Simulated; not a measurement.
# C₃H₆AlFSi: one molecule under many settings

How do the results and run time of C₃H₆AlFSi respond when the settings are drawn wide?

Computed with an electronic-structure code, Gaussian basis. Level: the settings change from run to run.

### Step 1. The geometry

The geometry comes from an earlier relaxation with PBE0-D4 in a triple-zeta def2 set; it is a stationary point, not always the lowest conformer.

12 atoms, charge 0, spin multiplicity 1.

Atoms are counted from 1 here; the program's logs count them from 0.

Bond lengths: C1–C2 1.340 Å, C1–H7 1.090 Å, C1–H8 1.091 Å, C2–Al3 1.965 Å, C2–Si5 1.832 Å, Al3–C4 1.946 Å, Al3–Si5 2.340 Å, C4–H9 1.093 Å, C4–H10 1.093 Å, C4–H11 1.094 Å, Si5–F6 1.609 Å, Si5–H12 1.486 Å. Angles: C2–C1–H7 122.1°, C2–C1–H8 122.9°, H7–C1–H8 114.9°, C1–C2–Al3 116.8°, C1–C2–Si5 141.5°, Al3–C2–Si5 76.0°, C2–Al3–C4 138.3°, C2–Al3–Si5 49.4°, C4–Al3–Si5 166.8°, Al3–C4–H9 111.5°, Al3–C4–H10 111.3°, Al3–C4–H11 110.0°, H9–C4–H10 108.4°, H9–C4–H11 108.0°, H10–C4–H11 107.5°, C2–Si5–Al3 54.6°, C2–Si5–F6 124.6°, C2–Si5–H12 107.8° and more.

Coordinates:

```
atom     x (Å)     y (Å)     z (Å)
  C1  -0.67634  -0.78433   1.71988
  C2  -0.24763   0.37474   1.20178
 Al3   0.47714   0.31622  -0.62348
  C4   1.28806  -0.98428  -1.82274
 Si5  -0.86690   1.91650   0.43029
  F6  -2.40905   2.37665   0.41813
  H7  -0.01916  -1.64599   1.83407
  H8  -1.69665  -0.93360   2.07564
  H9   2.01667  -1.61042  -1.30225
 H10   1.79022  -0.49240  -2.65922
 H11   0.51717  -1.63926  -2.23998
 H12  -0.09642   3.05096   1.00187
```

### Step 2. rPW86-PBE/6-31++G**

Set apart from the defaults: charge +1, multiplicity 2, D3(BJ) dispersion, high accuracy, the search for lower states set to full.

Contents of in.yaml:

```yaml
crystal:
  periodic: [false, false, false]
  atoms:
    - {symbol: C, position_ang: [-0.676343, -0.784325, 1.719882]}
    - {symbol: C, position_ang: [-0.247630, 0.374742, 1.201783]}
    - {symbol: Al, position_ang: [0.477138, 0.316218, -0.623477]}
    - {symbol: C, position_ang: [1.288063, -0.984285, -1.822739]}
    - {symbol: Si, position_ang: [-0.866902, 1.916502, 0.430291]}
    - {symbol: F, position_ang: [-2.409054, 2.376647, 0.418133]}
    - {symbol: H, position_ang: [-0.019164, -1.645986, 1.834071]}
    - {symbol: H, position_ang: [-1.696652, -0.933600, 2.075640]}
    - {symbol: H, position_ang: [2.016670, -1.610418, -1.302252]}
    - {symbol: H, position_ang: [1.790222, -0.492398, -2.659221]}
    - {symbol: H, position_ang: [0.517171, -1.639258, -2.239982]}
    - {symbol: H, position_ang: [-0.096420, 3.050961, 1.001870]}
basis:
  gaussian: {orbitals: "6-31++G**"}
total_charge: 1
magnetization: {spin_polarized: true, initial_magnetization: 1}
hamiltonian: {xc: {name: rPW86-PBE}, dispersion: d3bj}
accuracy: high
scf: {lower_state_search: full}
```

The run is started by

```bash
$ dft run in.yaml --threads 4 --pin off --events-out ev --progress --plain --max-ram 10444MiB
```

Log:

```text
Functional definition: rPW86-PBE
  name "rPW86-PBE"
  cite "Murray, Lee & Langreth, J. Chem. Theory Comput. 5, 2754 (2009) doi:10.1021/ct900365q"
  cite "Perdew, Burke & Ernzerhof, Phys. Rev. Lett. 77, 3865 (1996) doi:10.1103/PhysRevLett.77.3865"
  parent pbe
  exchange = rpw86_x
  correlation = pbe_c
3319 factors; integrals over basis functions are off by at most 3.6e-9 eV
mean field evaluation 1: about -20375.2254 eV, gradient 9.4e1 eV
mean field evaluation 2: about -20375.2176 eV, gradient 9.4e1 eV
mean field evaluation 4: about -20396.2013 eV, gradient 5.5e1 eV
mean field evaluation 8: about -20418.2059 eV, gradient 7.5e0 eV
mean field evaluation 16: about -20418.5186 eV, gradient 1.4e-2 eV
mean field evaluation 32: about -20418.5186 eV, gradient 1.2e-6 eV
mean field evaluation 64: about -20364.4299 eV, gradient 7.0e1 eV
mean field evaluation 96: about -20418.5185 eV, gradient 4.9e-2 eV
mean field evaluation 128: about -20418.4833 eV, gradient 2.4e0 eV
mean field evaluation 160: about -20398.6596 eV, gradient 4.9e1 eV
mean field evaluation 192: about -20418.5186 eV, gradient 2.2e-7 eV
mean field -20418.51858507 eV, -750.3667178324 hartree, gradient 5.9e-8 eV, S^2 0.754580; 7 other end points of the search recorded, 0 dependent functions left out
reference -20418.51861110 eV, -750.3667187890 hartree; 30, 29 occupied and 128, 129 virtual orbitals, 3319 factors
Total energy: -20418.78966285 eV, -750.3766797570 hartree
```

Wall time 35 s (4 threads of Intel Xeon 6975P-C, shared host); peak memory 1.2 GiB.

⟨S²⟩ 0.755.

### Step 3. B97/def2-SVP

This run has charge -1, multiplicity 2, atoms shaken by 0.08 Å, finite nuclei, the search for lower states set to off.

Contents of in.yaml:

```yaml
crystal:
  periodic: [false, false, false]
  atoms:
    - {symbol: C, position_ang: [-0.799022, -0.754459, 1.725452]}
    - {symbol: C, position_ang: [-0.324583, 0.373521, 1.284150]}
    - {symbol: Al, position_ang: [0.459512, 0.269572, -0.636068]}
    - {symbol: C, position_ang: [1.158253, -1.073936, -1.657933]}
    - {symbol: Si, position_ang: [-0.810427, 1.926445, 0.423439]}
    - {symbol: F, position_ang: [-2.356126, 2.413984, 0.365129]}
    - {symbol: H, position_ang: [-0.090312, -1.833989, 1.707891]}
    - {symbol: H, position_ang: [-1.728208, -0.808161, 2.080147]}
    - {symbol: H, position_ang: [1.926579, -1.661911, -1.436039]}
    - {symbol: H, position_ang: [1.700907, -0.511548, -2.700649]}
    - {symbol: H, position_ang: [0.580693, -1.581796, -2.235799]}
    - {symbol: H, position_ang: [-0.077175, 3.047999, 0.982093]}
basis:
  gaussian: {orbitals: def2-SVP, nuclear_model: gaussian}
total_charge: -1
magnetization: {spin_polarized: true, initial_magnetization: 1}
hamiltonian: {xc: {name: B97}}
scf: {lower_state_search: off}
```

The command is unchanged.

Log, shortened:

```text
Functional definition: B97
  name "B97"
  cite "Becke, J. Chem. Phys. 107, 8554 (1997) doi:10.1063/1.475007"
[...]
      + integral(e_c_pw_opposite_spin*poly(b97_u_opposite, cos0, cos1, cos2))
[...]
1196 factors; integrals over basis functions are off by at most 1.2e-3 eV
[...]
mean field -20384.38302309 eV, -749.1122590673 hartree, gradient 4.8e-6 eV, S^2 0.756828; 0 other end points of the search recorded, 0 dependent functions left out
reference -20384.38305502 eV, -749.1122602408 hartree; 31, 30 occupied and 91, 92 virtual orbitals, 1196 factors
Total energy: -20384.38305502 eV, -749.1122602408 hartree
Checks for a lower state left out: stability, starts, cluster_reference, orbital_swaps, neighbouring_geometries, increment
```

Wall time 3.3 s (4 threads of Intel Xeon 6975P-C, shared host); peak memory 0.31 GiB.

⟨S²⟩ 0.757.

### Step 4. wPBEh/cc-pVTZ-DK

Contents of in.yaml:

```yaml
crystal:
  periodic: [false, false, false]
  atoms:
    - {symbol: C, position_ang: [-0.676343, -0.784325, 1.719882]}
    - {symbol: C, position_ang: [-0.247630, 0.374742, 1.201783]}
    - {symbol: Al, position_ang: [0.477138, 0.316218, -0.623477]}
    - {symbol: C, position_ang: [1.288063, -0.984285, -1.822739]}
    - {symbol: Si, position_ang: [-0.866902, 1.916502, 0.430291]}
    - {symbol: F, position_ang: [-2.409054, 2.376647, 0.418133]}
    - {symbol: H, position_ang: [-0.019164, -1.645986, 1.834071]}
    - {symbol: H, position_ang: [-1.696652, -0.933600, 2.075640]}
    - {symbol: H, position_ang: [2.016670, -1.610418, -1.302252]}
    - {symbol: H, position_ang: [1.790222, -0.492398, -2.659221]}
    - {symbol: H, position_ang: [0.517171, -1.639258, -2.239982]}
    - {symbol: H, position_ang: [-0.096420, 3.050961, 1.001870]}
basis:
  gaussian: {orbitals: cc-pVTZ-DK}
hamiltonian: {xc: {name: wPBEh}}
output: {forces: true}
```

The command is unchanged.

Log, shortened:

```text
Functional definition: wPBEh
  name "wPBEh"
  cite "Heyd, Scuseria & Ernzerhof, J. Chem. Phys. 118, 8207 (2003) doi:10.1063/1.1564060"
  cite "Krukau, Vydrov, Izmaylov & Scuseria, J. Chem. Phys. 125, 224106 (2006) doi:10.1063/1.2404663"
  cite "Heyd & Scuseria, J. Chem. Phys. 120, 7274 (2004) doi:10.1063/1.1668634"
  cite "Ernzerhof & Perdew, J. Chem. Phys. 109, 3313 (1998) doi:10.1063/1.476928"
  cite "Perdew, Burke & Ernzerhof, Phys. Rev. Lett. 77, 3865 (1996) doi:10.1103/PhysRevLett.77.3865"
  parent pbe
[...]
1600 factors; their error is unknown
138 factors; integrals over basis functions are off by at most 4.6e-7 eV
[...]
mean field -20423.23721055 eV, -750.5401241204 hartree, gradient 3.2e-5 eV, S^2 0.000000; 0 other end points of the search recorded, 0 dependent functions left out
[...]
Atom 2 at     0.477138     0.316218    -0.623477 Å, force     0.043523     0.012140    -0.031080 eV/Å
Atom 3 at     1.288063    -0.984285    -1.822739 Å, force     0.042569    -0.066206    -0.072259 eV/Å
Atom 4 at    -0.866902     1.916502     0.430291 Å, force     0.196994     0.022125    -0.043104 eV/Å
Atom 5 at    -2.409054     2.376647     0.418133 Å, force    -0.303712     0.100535     0.004835 eV/Å
Atom 6 at    -0.019164    -1.645986     1.834071 Å, force    -0.022081     0.027898    -0.003921 eV/Å
Atom 7 at    -1.696652    -0.933600     2.075640 Å, force     0.033236    -0.001412    -0.005735 eV/Å
Atom 8 at     2.016670    -1.610418    -1.302252 Å, force    -0.023983     0.019312    -0.021466 eV/Å
Atom 9 at     1.790222    -0.492398    -2.659221 Å, force    -0.016118    -0.021307     0.026305 eV/Å
Atom 10 at     0.517171    -1.639258    -2.239982 Å, force     0.030642     0.020082     0.009032 eV/Å
Atom 11 at    -0.096420     3.050961     1.001870 Å, force     0.017216     0.022228     0.005671 eV/Å
Dipole moment:     0.408791    -0.474761    -0.264592 e Å
```

Wall time 4.1 s (4 threads of Intel Xeon 6975P-C, shared host); peak memory 0.94 GiB.

Largest force 0.320 eV/Å, dipole 3.27 D.

### Step 5. BHLYP/def2-SVPD

Set apart from the defaults: charge +1, multiplicity 2, D3(BJ) with three-body dispersion.

in.yaml: that of step 4 with these lines changed.

```diff
@@ -16,4 +16,6 @@
 basis:
-  gaussian: {orbitals: cc-pVTZ-DK}
-hamiltonian: {xc: {name: wPBEh}}
+  gaussian: {orbitals: def2-SVPD}
+total_charge: 1
+magnetization: {spin_polarized: true, initial_magnetization: 1}
+hamiltonian: {xc: {name: BHLYP}, dispersion: d3bjatm}
 output: {forces: true}
```

The command is unchanged.

Log, shortened:

```text
Functional definition: BHLYP
  name "BHLYP"
  cite "Becke, J. Chem. Phys. 98, 1372 (1993) doi:10.1063/1.464304"
  cite "Becke, Phys. Rev. A 38, 3098 (1988) doi:10.1103/PhysRevA.38.3098"
  cite "Lee, Yang & Parr, Phys. Rev. B 37, 785 (1988) doi:10.1103/PhysRevB.37.785"
[...]
1744 factors; integrals over basis functions are off by at most 9.8e-4 eV
[...]
mean field -20379.80807836 eV, -748.9441329495 hartree, gradient 1.9e-5 eV, S^2 0.770797; 2 other end points of the search recorded, 0 dependent functions left out
[...]
reference -20379.80830188 eV, -748.9441411639 hartree; 30, 29 occupied and 149, 150 virtual orbitals, 1744 factors
Total energy: -20380.22399652 eV, -748.9594176602 hartree
Atom 0 at    -0.676343    -0.784325     1.719882 Å, force    -0.424281    -0.762984     0.319314 eV/Å
Atom 1 at    -0.247630     0.374742     1.201783 Å, force     0.030687     1.521976    -2.519008 eV/Å
Atom 2 at     0.477138     0.316218    -0.623477 Å, force     1.756402    -2.326856     0.031791 eV/Å
Atom 3 at     1.288063    -0.984285    -1.822739 Å, force    -0.260019     0.493749    -0.308716 eV/Å
Atom 4 at    -0.866902     1.916502     0.430291 Å, force    -1.628148     1.051580     3.414842 eV/Å
Atom 5 at    -2.409054     2.376647     0.418133 Å, force     0.302842    -0.213199    -0.527285 eV/Å
Atom 6 at    -0.019164    -1.645986     1.834071 Å, force    -0.005815     0.048928    -0.020588 eV/Å
Atom 7 at    -1.696652    -0.933600     2.075640 Å, force     0.104473     0.143084     0.166390 eV/Å
Atom 8 at     2.016670    -1.610418    -1.302252 Å, force    -0.011610     0.145123     0.222546 eV/Å
Atom 9 at     1.790222    -0.492398    -2.659221 Å, force     0.027066    -0.067787    -0.030747 eV/Å
Atom 10 at     0.517171    -1.639258    -2.239982 Å, force    -0.047621     0.046868     0.008331 eV/Å
Atom 11 at    -0.096420     3.050961     1.001870 Å, force     0.156023    -0.080482    -0.756870 eV/Å
Dipole moment:     0.607018    -0.454640    -0.330025 e Å
```

Run time: 7.5 s. Hardware: 4 threads of Intel Xeon 6975P-C, shared host; peak memory 0.75 GiB.

Largest force 3.927 eV/Å, ⟨S²⟩ 0.771.

(Part 1 of 2 ends here.)
